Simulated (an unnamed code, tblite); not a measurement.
**The cluster Cr5O15: isomers from a random search**

Aim: relax the candidate shapes of the cluster Cr5O15 that a cheap search turned up, and see how the levels of theory order them.

Computed with the unnamed code, Gaussian basis. Level: relaxed with r2SCAN-D4/def2-SVP, singlet.

4 further runs of the same task are left out: 2 that didn't finish, 2 set aside as unsound or not needed.

**1. Where the work starts**

20 atoms, charge 0, spin multiplicity 1.

Atoms are counted from 1 here; the program's logs count them from 0.

Bond lengths: Cr1–O6 1.904 Å, Cr1–O9 1.698 Å, Cr1–O10 1.742 Å, Cr1–O11 1.823 Å, Cr1–O16 1.737 Å, Cr1–O18 1.852 Å, Cr2–O12 1.839 Å, Cr2–O13 1.609 Å, Cr2–O14 1.762 Å, Cr2–O20 1.576 Å, Cr3–O12 1.834 Å, Cr3–O14 1.894 Å, Cr3–O15 1.729 Å, Cr3–O17 1.517 Å, Cr3–O20 1.974 Å, Cr4–O7 1.631 Å, Cr4–O8 1.517 Å, Cr4–O13 1.628 Å and more. Angles: O6–Cr1–O9 161.8°, O6–Cr1–O10 42.8°, O6–Cr1–O11 82.3°, O6–Cr1–O16 71.6°, O6–Cr1–O18 131.9°, O9–Cr1–O10 155.2°, O9–Cr1–O11 93.1°, O9–Cr1–O16 122.4°, O9–Cr1–O18 42.7°, O10–Cr1–O11 90.5°, O10–Cr1–O16 44.2°, O10–Cr1–O18 138.0°, O11–Cr1–O16 133.0°, O11–Cr1–O18 131.4°, O16–Cr1–O18 94.2°, O12–Cr2–O13 120.6°, O12–Cr2–O14 41.4°, O12–Cr2–O20 96.8° and more.

As a file:

```csv
atom,x (Å),y (Å),z (Å)
Cr1,1.11571,-0.57259,-2.05709
Cr2,-1.40831,1.28110,1.47185
Cr3,-0.83210,-0.86118,2.48246
Cr4,-0.72077,2.77293,-0.42884
Cr5,1.60211,-1.60509,0.16282
O6,0.31615,-2.06167,-1.18108
O7,-0.20177,1.77637,-1.61141
O8,-0.14336,4.15962,-0.22022
O9,1.70914,0.98706,-2.37005
O10,0.84949,-2.26056,-2.39384
O11,2.51482,-0.99517,-0.96765
O12,-2.44637,-0.14837,1.98165
O13,-2.00501,2.42384,0.50965
O14,-1.77335,-0.35141,0.91964
O15,0.44401,-1.44817,1.47500
O16,0.21470,-1.47968,-3.23239
O17,-0.93692,-1.54592,3.83154
O18,0.42971,1.06305,-2.59106
O19,1.49186,-2.14908,1.74735
O20,-0.21973,1.01492,2.47167
```

No spin-orbit coupling is included.

A search from random starts with GFN1-xTB found 12 distinct shapes; 2 go on here. The structure above is candidate A, which lies 2.08 eV above the lowest at that level; B lies 2.99 eV above the lowest at that level.

**2. Relaxing candidate A**

Contents of in.yaml:

```yaml
crystal:
  periodic: [false, false, false]
  atoms:
    - {symbol: Cr, position_ang: [1.115710, -0.572590, -2.057090]}
    - {symbol: Cr, position_ang: [-1.408310, 1.281100, 1.471850]}
    - {symbol: Cr, position_ang: [-0.832100, -0.861180, 2.482460]}
    - {symbol: Cr, position_ang: [-0.720770, 2.772930, -0.428840]}
    - {symbol: Cr, position_ang: [1.602110, -1.605090, 0.162820]}
    - {symbol: O, position_ang: [0.316150, -2.061670, -1.181080]}
    - {symbol: O, position_ang: [-0.201770, 1.776370, -1.611410]}
    - {symbol: O, position_ang: [-0.143360, 4.159620, -0.220220]}
    - {symbol: O, position_ang: [1.709140, 0.987060, -2.370050]}
    - {symbol: O, position_ang: [0.849490, -2.260560, -2.393840]}
    - {symbol: O, position_ang: [2.514820, -0.995170, -0.967650]}
    - {symbol: O, position_ang: [-2.446370, -0.148370, 1.981650]}
    - {symbol: O, position_ang: [-2.005010, 2.423840, 0.509650]}
    - {symbol: O, position_ang: [-1.773350, -0.351410, 0.919640]}
    - {symbol: O, position_ang: [0.444010, -1.448170, 1.475000]}
    - {symbol: O, position_ang: [0.214700, -1.479680, -3.232390]}
    - {symbol: O, position_ang: [-0.936920, -1.545920, 3.831540]}
    - {symbol: O, position_ang: [0.429710, 1.063050, -2.591060]}
    - {symbol: O, position_ang: [1.491860, -2.149080, 1.747350]}
    - {symbol: O, position_ang: [-0.219730, 1.014920, 2.471670]}
basis:
  gaussian: {orbitals: def2-SVP}
hamiltonian: {xc: r2scan, dispersion: d4}
scf: {lower_state_search: "off"}
output: {orbitals: {seedname: orbitals}}
relax: {f_tol: 0.03, max_steps: 70}
```

On the command line:

```
$ dft run in.yaml --threads 2 --pin off --events-out ev --progress --plain --max-ram 22528MiB --backend cuda --devices 0, --max-vram 18GiB
```

Log:

```text
Functional definition: r2SCAN
  name "r2SCAN"
  cite "Furness, Kaplan, Ning, Perdew & Sun, J. Phys. Chem. Lett. 11, 8208 (2020) doi:10.1021/acs.jpclett.0c02405"
  cite "Furness, Kaplan, Ning, Perdew & Sun, J. Phys. Chem. Lett. 11, 9248 (2020) doi:10.1021/acs.jpclett.0c03077"
  parent r2scan
  parameter k0 = 0.174
  parameter k1 = 0.065
  parameter a1 = 4.9479
  exchange = r2scan_x(k0 = k0, k1 = k1, a1 = a1)
  correlation = r2scan_c
these checks for a lower state are left out or cut short: stability, starts, cluster_reference, orbital_swaps, neighbouring_geometries, increment
4130 factors; their error is unknown
mean field evaluation 1: about -172710.4036 eV, gradient 1.3e2 eV
mean field evaluation 2: about -171849.4332 eV, gradient 5.5e2 eV
mean field evaluation 4: about -172579.9191 eV, gradient 2.5e2 eV
mean field evaluation 8: about -172741.8059 eV, gradient 7.6e-2 eV
mean field -172741.71374558 eV, -6348.1408916110 hartree, gradient 1.8e-6 eV, S^2 0.000000; 0 other end points of the search recorded, 0 dependent functions left out
the calculation of the forces begins
reference -172741.71381141 eV, -6348.1408940301 hartree; 120, 120 occupied and 245, 245 virtual orbitals, 4130 factors
relax step   1: F+E_penalty+E_count = -172742.07171764 eV  Δ(F+E_penalty+E_count) = +0.000e0 eV  max|allowed force component| = 7.730e0 eV/Å  Δτ_max = 0.0000 Å  (74 SCF iters, accepted)
these checks for a lower state are left out or cut short: stability, starts, cluster_reference, orbital_swaps, neighbouring_geometries, increment
4130 factors; their error is unknown
mean field evaluation 16: about -172743.1183 eV, gradient 2.6e1 eV
mean field -172745.13044599 eV, -6348.2664530352 hartree, gradient 2.6e-6 eV, S^2 0.000000; 0 other end points of the search recorded, 0 dependent functions left out
the calculation of the forces begins
reference -172745.13051223 eV, -6348.2664554696 hartree; 120, 120 occupied and 245, 245 virtual orbitals, 4130 factors
relax step   2: F+E_penalty+E_count = -172745.47610345 eV  Δ(F+E_penalty+E_count) = -3.404e0 eV  max|allowed force component| = 3.679e0 eV/Å  Δτ_max = 0.1931 Å  (57 SCF iters, accepted)
these checks for a lower state are left out or cut short: stability, starts, cluster_reference, orbital_swaps, neighbouring_geometries, increment
4130 factors; their error is unknown
mean field evaluation 32: about -172746.6559 eV, gradient 1.4e-3 eV
mean field -172746.65593903 eV, -6348.3225138706 hartree, gradient 1.8e-6 eV, S^2 0.000000; 0 other end points of the search recorded, 0 dependent functions left out
the calculation of the forces begins
reference -172746.65600554 eV, -6348.3225163146 hartree; 120, 120 occupied and 245, 245 virtual orbitals, 4130 factors
relax step   3: F+E_penalty+E_count = -172746.99170864 eV  Δ(F+E_penalty+E_count) = -1.516e0 eV  max|allowed force component| = 1.535e0 eV/Å  Δτ_max = 0.1946 Å  (59 SCF iters, accepted)
[... from here on, the SCF cycles and remarks between the steps are left out ...]
relax step   4: F+E_penalty+E_count = -172747.71716789 eV  Δ(F+E_penalty+E_count) = -7.255e-1 eV  max|allowed force component| = 2.604e0 eV/Å  Δτ_max = 0.2000 Å  (58 SCF iters, accepted)
relax step   5: F+E_penalty+E_count = -172748.95379389 eV  Δ(F+E_penalty+E_count) = -1.237e0 eV  max|allowed force component| = 2.903e0 eV/Å  Δτ_max = 0.1945 Å  (68 SCF iters, accepted)
relax step   6: F+E_penalty+E_count = -172750.06195224 eV  Δ(F+E_penalty+E_count) = -1.108e0 eV  max|allowed force component| = 1.747e0 eV/Å  Δτ_max = 0.1945 Å  (64 SCF iters, accepted)
relax step   7: F+E_penalty+E_count = -172750.86107399 eV  Δ(F+E_penalty+E_count) = -7.991e-1 eV  max|allowed force component| = 1.792e0 eV/Å  Δτ_max = 0.2000 Å  (63 SCF iters, accepted)
relax step   8: F+E_penalty+E_count = -172751.26447342 eV  Δ(F+E_penalty+E_count) = -4.034e-1 eV  max|allowed force component| = 1.773e0 eV/Å  Δτ_max = 0.1999 Å  (64 SCF iters, accepted)
relax step   9: F+E_penalty+E_count = -172751.42192359 eV  Δ(F+E_penalty+E_count) = -1.575e-1 eV  max|allowed force component| = 1.695e0 eV/Å  Δτ_max = 0.1945 Å  (71 SCF iters, accepted)
relax step  10: F+E_penalty+E_count = -172751.80148369 eV  Δ(F+E_penalty+E_count) = -3.796e-1 eV  max|allowed force component| = 1.196e0 eV/Å  Δτ_max = 0.1996 Å  (65 SCF iters, accepted)
relax step  11: F+E_penalty+E_count = -172752.10807512 eV  Δ(F+E_penalty+E_count) = -3.066e-1 eV  max|allowed force component| = 7.594e-1 eV/Å  Δτ_max = 0.1925 Å  (74 SCF iters, accepted)
relax step  12: F+E_penalty+E_count = -172752.30747968 eV  Δ(F+E_penalty+E_count) = -1.994e-1 eV  max|allowed force component| = 8.620e-1 eV/Å  Δτ_max = 0.1941 Å  (109 SCF iters, accepted)
relax step  13: F+E_penalty+E_count = -172752.41999167 eV  Δ(F+E_penalty+E_count) = -1.125e-1 eV  max|allowed force component| = 8.860e-1 eV/Å  Δτ_max = 0.1958 Å  (76 SCF iters, accepted)
relax step  14: F+E_penalty+E_count = -172752.52424708 eV  Δ(F+E_penalty+E_count) = -1.043e-1 eV  max|allowed force component| = 5.224e-1 eV/Å  Δτ_max = 0.1320 Å  (65 SCF iters, accepted)
relax step  15: F+E_penalty+E_count = -172752.60656704 eV  Δ(F+E_penalty+E_count) = -8.232e-2 eV  max|allowed force component| = 3.885e-1 eV/Å  Δτ_max = 0.1900 Å  (63 SCF iters, accepted)
relax step  16: F+E_penalty+E_count = -172752.64311988 eV  Δ(F+E_penalty+E_count) = -3.655e-2 eV  max|allowed force component| = 3.931e-1 eV/Å  Δτ_max = 0.1516 Å  (60 SCF iters, accepted)
relax step  17: F+E_penalty+E_count = -172752.71788537 eV  Δ(F+E_penalty+E_count) = -7.477e-2 eV  max|allowed force component| = 1.390e0 eV/Å  Δτ_max = 0.1198 Å  (61 SCF iters, accepted)
relax step  18: F+E_penalty+E_count = -172753.23506172 eV  Δ(F+E_penalty+E_count) = -5.172e-1 eV  max|allowed force component| = 3.881e0 eV/Å  Δτ_max = 0.1809 Å  (63 SCF iters, accepted)
relax step  19: F+E_penalty+E_count = -172754.72244362 eV  Δ(F+E_penalty+E_count) = -1.487e0 eV  max|allowed force component| = 3.508e0 eV/Å  Δτ_max = 0.1947 Å  (61 SCF iters, accepted)
relax step  20: F+E_penalty+E_count = -172755.53247536 eV  Δ(F+E_penalty+E_count) = -8.100e-1 eV  max|allowed force component| = 2.014e0 eV/Å  Δτ_max = 0.1961 Å  (61 SCF iters, accepted)
relax step  21: F+E_penalty+E_count = -172756.04460210 eV  Δ(F+E_penalty+E_count) = -5.121e-1 eV  max|allowed force component| = 1.804e0 eV/Å  Δτ_max = 0.2000 Å  (61 SCF iters, accepted)
relax step  22: F+E_penalty+E_count = -172756.47327440 eV  Δ(F+E_penalty+E_count) = -4.287e-1 eV  max|allowed force component| = 1.273e0 eV/Å  Δτ_max = 0.1963 Å  (61 SCF iters, accepted)
relax step  23: F+E_penalty+E_count = -172756.77365739 eV  Δ(F+E_penalty+E_count) = -3.004e-1 eV  max|allowed force component| = 7.391e-1 eV/Å  Δτ_max = 0.2000 Å  (59 SCF iters, accepted)
relax step  24: F+E_penalty+E_count = -172756.87123182 eV  Δ(F+E_penalty+E_count) = -9.757e-2 eV  max|allowed force component| = 8.183e-1 eV/Å  Δτ_max = 0.1963 Å  (56 SCF iters, accepted)
relax step  25: F+E_penalty+E_count = -172756.93632968 eV  Δ(F+E_penalty+E_count) = -6.510e-2 eV  max|allowed force component| = 4.611e-1 eV/Å  Δτ_max = 0.2000 Å  (54 SCF iters, accepted)
relax step  26: F+E_penalty+E_count = -172756.97572608 eV  Δ(F+E_penalty+E_count) = -3.940e-2 eV  max|allowed force component| = 3.068e-1 eV/Å  Δτ_max = 0.1081 Å  (52 SCF iters, accepted)
relax step  27: F+E_penalty+E_count = -172757.00908643 eV  Δ(F+E_penalty+E_count) = -3.336e-2 eV  max|allowed force component| = 3.121e-1 eV/Å  Δτ_max = 0.1252 Å  (50 SCF iters, accepted)
relax step  28: F+E_penalty+E_count = -172757.03556522 eV  Δ(F+E_penalty+E_count) = -2.648e-2 eV  max|allowed force component| = 2.555e-1 eV/Å  Δτ_max = 0.1545 Å  (49 SCF iters, accepted)
relax step  29: F+E_penalty+E_count = -172756.77215076 eV  Δ(F+E_penalty+E_count) = +2.634e-1 eV  max|allowed force component| = 1.359e0 eV/Å  Δτ_max = 0.2000 Å  (58 SCF iters, rejected (line search))
relax step  30: F+E_penalty+E_count = -172757.05561068 eV  Δ(F+E_penalty+E_count) = -2.005e-2 eV  max|allowed force component| = 1.163e-1 eV/Å  Δτ_max = 0.0999 Å  (49 SCF iters, accepted)
relax step  31: F+E_penalty+E_count = -172757.07168849 eV  Δ(F+E_penalty+E_count) = -1.608e-2 eV  max|allowed force component| = 1.307e-1 eV/Å  Δτ_max = 0.0980 Å  (51 SCF iters, accepted)
relax step  32: F+E_penalty+E_count = -172757.08259377 eV  Δ(F+E_penalty+E_count) = -1.091e-2 eV  max|allowed force component| = 1.394e-1 eV/Å  Δτ_max = 0.1463 Å  (51 SCF iters, accepted)
relax step  33: F+E_penalty+E_count = -172757.08783350 eV  Δ(F+E_penalty+E_count) = -5.240e-3 eV  max|allowed force component| = 3.961e-1 eV/Å  Δτ_max = 0.1952 Å  (50 SCF iters, accepted)
relax step  34: F+E_penalty+E_count = -172757.09309498 eV  Δ(F+E_penalty+E_count) = -5.261e-3 eV  max|allowed force component| = 8.506e-2 eV/Å  Δτ_max = 0.0303 Å  (42 SCF iters, accepted)
relax step  35: F+E_penalty+E_count = -172757.07707985 eV  Δ(F+E_penalty+E_count) = +1.602e-2 eV  max|allowed force component| = 3.419e-1 eV/Å  Δτ_max = 0.1355 Å  (51 SCF iters, rejected (line search))
relax step  36: F+E_penalty+E_count = -172757.09652874 eV  Δ(F+E_penalty+E_count) = -3.434e-3 eV  max|allowed force component| = 4.783e-2 eV/Å  Δτ_max = 0.0661 Å  (49 SCF iters, accepted)
relax step  37: F+E_penalty+E_count = -172757.09736609 eV  Δ(F+E_penalty+E_count) = -8.373e-4 eV  max|allowed force component| = 2.169e-2 eV/Å  Δτ_max = 0.0496 Å  (47 SCF iters, accepted)
relax step  38: F+E_penalty+E_count = -172757.09761672 eV  Δ(F+E_penalty+E_count) = -2.506e-4 eV  max|allowed force component| = 3.762e-2 eV/Å  Δτ_max = 0.0361 Å  (40 SCF iters, accepted)
these checks for a lower state are left out or cut short: stability, starts, cluster_reference, orbital_swaps, neighbouring_geometries, increment
4130 factors; their error is unknown
mean field -172756.74377763 eV, -6348.6932351012 hartree, gradient 2.8e-6 eV, S^2 0.000000; 0 other end points of the search recorded, 0 dependent functions left out
the calculation of the forces begins
reference -172756.74384692 eV, -6348.6932376477 hartree; 120, 120 occupied and 245, 245 virtual orbitals, 4130 factors
relax step  39: F+E_penalty+E_count = -172757.09778082 eV  Δ(F+E_penalty+E_count) = -1.641e-4 eV  max|allowed force component| = 9.334e-3 eV/Å  Δτ_max = 0.0132 Å  (41 SCF iters, accepted)
Total energy: -172757.09785011 eV, -6348.7062470247 hartree
Atom 0 at     0.982873    -1.026923    -1.886448 Å, force    -0.003405    -0.000058    -0.004802 eV/Å
Atom 1 at    -1.400829     1.486158     1.352986 Å, force    -0.001037    -0.003751     0.000922 eV/Å
Atom 2 at    -0.536144    -0.451563     2.522415 Å, force     0.000664     0.001168     0.000541 eV/Å
Atom 3 at    -1.068512     3.356405    -0.351074 Å, force     0.003247    -0.002024    -0.007951 eV/Å
Atom 4 at     1.315936    -2.178554     0.437573 Å, force     0.002826     0.003384    -0.004212 eV/Å
Atom 5 at     0.201146    -2.242555    -1.023946 Å, force     0.005247     0.003052    -0.001325 eV/Å
Atom 6 at    -1.743386     2.775312    -1.630292 Å, force     0.005648     0.004411     0.009334 eV/Å
Atom 7 at     0.477782     3.529808    -0.412483 Å, force    -0.009252    -0.001312    -0.000316 eV/Å
Atom 8 at     0.399049     0.552760    -1.353387 Å, force     0.000177    -0.000162     0.003193 eV/Å
Atom 9 at     2.353390    -1.711206    -2.747150 Å, force    -0.001817    -0.000515     0.001893 eV/Å
Atom 10 at     2.180529    -0.972021    -0.312130 Å, force    -0.002381    -0.002652    -0.003565 eV/Å
Atom 11 at    -2.183129    -0.243619     1.545206 Å, force     0.002343     0.004345    -0.000108 eV/Å
Atom 12 at    -1.861470     3.100582     1.241283 Å, force     0.001767    -0.004912    -0.002079 eV/Å
Atom 13 at    -1.765276     0.157958     0.224016 Å, force     0.000366     0.002170     0.001414 eV/Å
Atom 14 at     0.282337    -1.762290     1.772972 Å, force    -0.003915    -0.003724     0.007853 eV/Å
Atom 15 at     1.289402    -1.543292    -3.603963 Å, force    -0.000169    -0.000114     0.005798 eV/Å
Atom 16 at    -0.806144    -0.567537     4.031938 Å, force     0.002822    -0.001479    -0.006946 eV/Å
Atom 17 at    -0.304039     0.126750    -2.460511 Å, force     0.002916    -0.001699    -0.000188 eV/Å
Atom 18 at     2.044948    -3.515241     0.676109 Å, force    -0.003099     0.004370     0.001268 eV/Å
Atom 19 at     0.141548     1.129068     1.976887 Å, force    -0.002948    -0.000499    -0.000725 eV/Å
Dipole moment:    -0.531904     0.747497     0.516615 e Å
Checks for a lower state left out: stability, starts, cluster_reference, orbital_swaps, neighbouring_geometries, increment
```

It took 3.1 min on 1 × H100 (card shared with other runs) with 2 threads of AMD EPYC 7R13, shared host; peak host memory 1.1 GiB.

Relaxation path: (not every step is listed) (the energy doesn't fall at every step)

```csv
step,energy from step 1 (eV),largest force component (eV/Å)
1,0.0000,7.7302
2,-3.4044,3.6791
3,-4.9200,1.5352
4,-5.6455,2.6040
5,-6.8821,2.9028
6,-7.9902,1.7472
7,-8.7894,1.7922
8,-9.1928,1.7726
9,-9.3502,1.6952
11,-10.0364,0.7594
13,-10.3483,0.8860
15,-10.5348,0.3885
17,-10.6462,1.3897
19,-12.6507,3.5084
21,-13.9729,1.8039
23,-14.7019,0.7391
25,-14.8646,0.4611
27,-14.9374,0.3121
29,-14.7004,1.3591
31,-15.0000,0.1307
33,-15.0161,0.3961
34,-15.0214,0.0851
35,-15.0054,0.3419
36,-15.0248,0.0478
37,-15.0256,0.0217
38,-15.0259,0.0376
39,-15.0261,0.0093
```

The force was under the threshold of 0.03 eV/Å already at step 37, but the program went on to step 39.

Distances of close pairs at the start and the end, largest changes first:

```csv
bond,before (Å),after (Å),change (Å)
O7–O18,1.366,3.127,+1.760
O6–O10,1.340,2.808,+1.468
O15–O19,1.290,2.717,+1.427
Cr3–O14,1.894,2.677,+0.782
Cr1–O6,1.904,1.683,-0.221
Cr3–O20,1.974,1.804,-0.169
O12–O14,1.274,1.443,+0.169
Cr4–O13,1.628,1.797,+0.169
```

Contacts that opened: Cr3–O14 1.89 to 2.68 Å, O6–O10 1.34 to 2.81 Å, O7–O18 1.37 to 3.13 Å, O15–O19 1.29 to 2.72 Å.

(Continued in part 2 of 3.)
